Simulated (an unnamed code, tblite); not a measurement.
**The cluster Cd₁₄H₃₄S₁₄: spin states and exact exchange**

Aim: set other spin states of the cluster Cd₁₄H₃₄S₁₄ against its singlet, on many levels of theory.

Program: unnamed code, Gaussian basis. Level of theory: as each input shows. These are calculated values, not measurements.

Levels to be run: triplet, at the geometry of the singlet (GFN1-xTB, GFN2-xTB, PBE0-D4/def2-TZVP, PBE-D4/def2-TZVP); the singlet's energies come from earlier runs.

1 further run of the same task is left out (set aside as unsound or not needed). Runs told in other sessions of the task aren't counted.

## Step 1: The relaxed structure

The singlet was relaxed beforehand with PBE-D4/def2-SVP.

62 atoms, charge 0, spin multiplicity 1.

Bond lengths: S1–Cd2 2.597 Å, S1–Cd5 2.711 Å, S1–Cd7 2.860 Å, S1–H29 1.363 Å, Cd2–S4 2.684 Å, Cd2–S6 2.887 Å, Cd2–H31 1.695 Å, Cd3–S4 2.813 Å, Cd3–S8 2.776 Å, Cd3–H34 1.698 Å, Cd3–H44 1.833 Å, S4–Cd10 2.610 Å, S4–H35 1.363 Å, Cd5–S6 2.693 Å, Cd5–S9 2.641 Å, Cd5–H36 1.697 Å, S6–Cd11 2.621 Å, S6–H38 1.363 Å and more. Angles: Cd2–S1–Cd5 95.9°, Cd2–S1–Cd7 134.1°, Cd2–S1–H29 104.8°, Cd5–S1–Cd7 84.8°, Cd5–S1–H29 109.2°, Cd7–S1–H29 118.3°, S1–Cd2–S4 89.4°, S1–Cd2–S6 85.9°, S1–Cd2–H31 138.7°, S4–Cd2–S6 93.9°, S4–Cd2–H31 125.1°, S6–Cd2–H31 110.6°, S4–Cd3–S8 79.0°, S4–Cd3–H34 114.6°, S4–Cd3–H44 93.6°, S8–Cd3–H34 116.4°, S8–Cd3–H44 94.4°, H34–Cd3–H44 140.8° and more.

Cd takes a core potential in the def2 sets. No spin-orbit coupling is included.

## Step 2: Triplet at the fixed geometry, GFN1-xTB

Tight binding, by tblite at 300 K electronic temperature and without a spin-polarisation term:

```python
tblite.interface.Calculator('GFN1-xTB', numbers, positions, charge=0, uhf=2).singlepoint()
```

Energy -2238.6580 eV.

## Step 3: Triplet at the fixed geometry, GFN2-xTB

Tight binding, by tblite at 300 K electronic temperature and without a spin-polarisation term:

```python
tblite.interface.Calculator('GFN2-xTB', numbers, positions, charge=0, uhf=2).singlepoint()
```

Energy -1944.4378 eV.

## Step 4: Triplet at the fixed geometry, PBE0-D4/def2-TZVP

Input file in.yaml:

```yaml
crystal:
  periodic: [false, false, false]
  atoms:
    - {symbol: S, position_ang: [-1.425315, -4.515300, -1.561278]}
    - {symbol: Cd, position_ang: [-2.993990, -4.425463, 0.506374]}
    - {symbol: Cd, position_ang: [-4.901270, -0.719614, -2.103715]}
    - {symbol: S, position_ang: [-3.430474, -1.820968, 0.026507]}
    - {symbol: Cd, position_ang: [0.891168, -4.353842, -0.161749]}
    - {symbol: S, position_ang: [-0.599110, -3.944109, 2.044162]}
    - {symbol: Cd, position_ang: [-0.242606, -2.531965, -3.247832]}
    - {symbol: S, position_ang: [-2.382252, -0.929832, -3.250687]}
    - {symbol: S, position_ang: [0.582325, -1.831645, -0.883279]}
    - {symbol: Cd, position_ang: [-1.190624, -0.506532, 0.290445]}
    - {symbol: Cd, position_ang: [0.712907, -2.383143, 3.690136]}
    - {symbol: S, position_ang: [-1.123741, -0.548198, 2.960268]}
    - {symbol: Cd, position_ang: [-1.534240, 1.575459, -3.135088]}
    - {symbol: S, position_ang: [-1.559813, 1.887100, -0.415858]}
    - {symbol: Cd, position_ang: [-3.988836, 2.743201, -1.630939]}
    - {symbol: Cd, position_ang: [-1.721230, 1.690259, 4.257356]}
    - {symbol: S, position_ang: [-3.690355, 2.022462, 2.345934]}
    - {symbol: S, position_ang: [4.540074, 0.492439, -3.753314]}
    - {symbol: Cd, position_ang: [2.886656, -0.851339, -0.481349]}
    - {symbol: S, position_ang: [2.471932, -0.781972, 2.202615]}
    - {symbol: Cd, position_ang: [4.179031, 2.763618, -2.232322]}
    - {symbol: S, position_ang: [0.797569, 1.426121, -3.980478]}
    - {symbol: S, position_ang: [2.296862, 1.703232, -0.872082]}
    - {symbol: Cd, position_ang: [0.373273, 3.315161, 0.188040]}
    - {symbol: Cd, position_ang: [2.728944, 1.471746, 3.513818]}
    - {symbol: S, position_ang: [0.419181, 2.530875, 2.892742]}
    - {symbol: Cd, position_ang: [6.427825, 3.406555, -0.103271]}
    - {symbol: S, position_ang: [3.853090, 3.516351, 1.532696]}
    - {symbol: H, position_ang: [-1.565380, -5.779379, -2.051029]}
    - {symbol: H, position_ang: [-3.849238, -4.243346, -3.249823]}
    - {symbol: H, position_ang: [-4.048946, -5.450545, 1.349400]}
    - {symbol: H, position_ang: [-3.824019, -2.858905, 4.058428]}
    - {symbol: H, position_ang: [-4.545613, -4.243446, -3.579157]}
    - {symbol: H, position_ang: [-6.105786, -1.737028, -2.733041]}
    - {symbol: H, position_ang: [-4.085799, -1.394894, 1.142962]}
    - {symbol: H, position_ang: [2.256471, -5.360412, -0.211593]}
    - {symbol: H, position_ang: [-3.299175, -3.270709, 3.673623]}
    - {symbol: H, position_ang: [-0.454796, -5.137989, 2.686028]}
    - {symbol: H, position_ang: [0.456811, -3.106132, -4.681320]}
    - {symbol: H, position_ang: [-2.665893, -0.971405, -4.582643]}
    - {symbol: H, position_ang: [1.413868, -2.714696, 5.201520]}
    - {symbol: H, position_ang: [-2.204330, -1.354088, 3.157211]}
    - {symbol: H, position_ang: [-3.003099, 2.620098, -3.363630]}
    - {symbol: H, position_ang: [-4.652541, 1.005232, -1.534066]}
    - {symbol: H, position_ang: [-4.521138, 4.228206, -0.987609]}
    - {symbol: H, position_ang: [-2.109862, 2.081272, 5.859362]}
    - {symbol: H, position_ang: [-3.902117, 3.368677, 2.337539]}
    - {symbol: H, position_ang: [-2.820348, 2.067548, 1.222421]}
    - {symbol: H, position_ang: [5.903645, 0.469328, -3.721704]}
    - {symbol: H, position_ang: [4.453085, -0.342432, -2.630578]}
    - {symbol: H, position_ang: [4.429570, -1.218829, -1.177410]}
    - {symbol: H, position_ang: [3.622759, -1.332311, 2.682652]}
    - {symbol: H, position_ang: [4.557351, 4.297124, -2.879520]}
    - {symbol: H, position_ang: [0.975014, 2.761661, -4.194769]}
    - {symbol: H, position_ang: [1.564423, 1.522478, -2.104080]}
    - {symbol: H, position_ang: [1.245426, 4.801899, 0.346167]}
    - {symbol: H, position_ang: [3.822644, 1.814919, 4.768096]}
    - {symbol: H, position_ang: [0.653572, 3.734501, 3.486303]}
    - {symbol: H, position_ang: [5.726840, 2.071192, -0.968971]}
    - {symbol: H, position_ang: [7.343826, 4.585694, 0.657724]}
    - {symbol: H, position_ang: [4.104541, 4.519793, 2.422326]}
    - {symbol: H, position_ang: [2.751253, 4.166234, 0.961343]}
basis:
  gaussian: {orbitals: def2-TZVP, fitting: {mean_field: def2-universal-jkfit}}
magnetization: {spin_polarized: true, initial_magnetization: 2}
hamiltonian: {xc: pbe0, dispersion: d4}
scf: {omitted_lower_state_checks: [starts]}
output: {orbitals: {seedname: orbitals}}
```

Started as:

```sh
> dft run in.yaml --threads 11 --pin off --events-out ev --progress --plain --max-ram 174080MiB --backend cuda --devices 0, --max-vram 75GiB
```

What it wrote:

```text
Functional definition: PBE0
  name "PBE0"
  cite "Adamo & Barone, J. Chem. Phys. 110, 6158 (1999) doi:10.1063/1.478522"
  cite "Perdew, Burke & Ernzerhof, Phys. Rev. Lett. 77, 3865 (1996) doi:10.1103/PhysRevLett.77.3865"
  parent pbe
  parameter a = 0.25
  parameter kappa = 0.804
  parameter beta = 0.06672455060314922
  exchange = (1 - a)*pbe_x(kappa = kappa, mu = beta*pi^2/3) + a*exact_x
  correlation = pbe_c(beta = beta)
these checks for a lower state are left out or cut short: starts
5974 factors; integrals over basis functions are off by at most 5.5e-1 eV
mean field evaluation 1: about -216102.1673 eV, gradient 5.9e1 eV
mean field evaluation 2: about -216090.0075 eV, gradient 8.1e1 eV
mean field evaluation 4: about -216116.7325 eV, gradient 1.1e1 eV
mean field evaluation 8: about -216117.6397 eV, gradient 5.0e-1 eV
mean field evaluation 16: about -216117.7164 eV, gradient 3.5e-2 eV
mean field -216117.71655995 eV, -7942.1795937284 hartree, gradient 5.3e-6 eV, S^2 2.006913; 0 other end points of the search recorded, 0 dependent functions left out
reference -216117.71667692 eV, -7942.1795980271 hartree; 270, 268 occupied and 1012, 1014 virtual orbitals, 5974 factors
Total energy: -216122.41173983 eV, -7942.3521384065 hartree
Checks for a lower state left out: starts
```

It took 47 s on 1 × H100 with 11 threads of AMD EPYC 7R13, shared host; peak host memory 2.5 GiB.

Report: HOMO -2.94 eV, LUMO -6.11 eV (over both spins; with the spin held, an empty level of the minority spin lies below the top filled one); ⟨S²⟩ 2.007 (pure: 2.00).

## Step 5: Triplet at the fixed geometry, PBE-D4/def2-TZVP

start.molden holds the orbitals of an earlier run on this state, given as this run's starting guess.

Edit in.yaml of step 4 so:

```diff
@@ -66,5 +66,5 @@
 basis:
-  gaussian: {orbitals: def2-TZVP, fitting: {mean_field: def2-universal-jkfit}}
+  gaussian: {orbitals: def2-TZVP, fitting: {mean_field: def2-universal-jkfit}, initial_orbitals: start.molden}
 magnetization: {spin_polarized: true, initial_magnetization: 2}
-hamiltonian: {xc: pbe0, dispersion: d4}
+hamiltonian: {xc: pbe, dispersion: d4}
 scf: {omitted_lower_state_checks: [starts]}
```

Launched as before.

What it wrote:

```text
Functional definition: PBE
  name "PBE"
  cite "Perdew, Burke & Ernzerhof, Phys. Rev. Lett. 77, 3865 (1996) doi:10.1103/PhysRevLett.77.3865"
  parent pbe
  parameter kappa = 0.804
  parameter beta = 0.06672455060314922
  exchange = pbe_x(kappa = kappa, mu = beta*pi^2/3)
  correlation = pbe_c(beta = beta)
these checks for a lower state are left out or cut short: starts
5974 factors; integrals over basis functions are off by at most 5.5e-1 eV
mean field evaluation 1: about -216107.4331 eV, gradient 2.2e1 eV
mean field evaluation 2: about -216108.6004 eV, gradient 1.4e0 eV
mean field evaluation 4: about -216108.6991 eV, gradient 4.1e-1 eV
mean field evaluation 8: about -216108.7070 eV, gradient 5.5e-2 eV
mean field evaluation 16: about -216108.7080 eV, gradient 5.6e-3 eV
mean field -216108.70802478 eV, -7941.8485361671 hartree, gradient 2.7e-6 eV, S^2 2.001823; 0 other end points of the search recorded, 0 dependent functions left out
reference -216108.70818076 eV, -7941.8485418993 hartree; 270, 268 occupied and 1012, 1014 virtual orbitals, 5974 factors
Total energy: -216113.80814534 eV, -7942.0359621409 hartree
Checks for a lower state left out: starts
```

Run time: 28 s. Hardware: 1 × H100 with 11 threads of AMD EPYC 7R13, shared host; peak host memory 2.4 GiB.

From the report: HOMO -2.71 eV, LUMO -6.09 eV (over both spins; with the spin held, an empty level of the minority spin lies below the top filled one); ⟨S²⟩ 2.002 (pure: 2.00).

## Step 6: Triplet less singlet, vertical

The singlet's energies are those of its earlier runs, whose logs aren't repeated here.

| level | triplet less singlet, vertical (kcal/mol) | time |
| --- | --- | --- |
| GFN1-xTB | +63.0 | – |
| GFN2-xTB | +92.3 | – |
| PBE-D4/def2-TZVP | +77.6 | 43 s |
| PBE0-D4/def2-TZVP | +97.4 | 63 s |

Times add the two runs. Tight binding without a spin term can't rank spin states.

## Step 7: Results

| quantity | value |
| --- | --- |
| triplet less singlet, vertical, functionals in def2-TZVP | +77.6 (PBE-D4) to +97.4 kcal/mol (PBE0-D4) |

**Reading.** All functionals put the triplet above the singlet, over a spread of 19.7 kcal/mol. The checks for a lower triplet were left out, so another state of that spin may lie lower. These are electronic energies, without zero-point motion, entropy or surroundings.
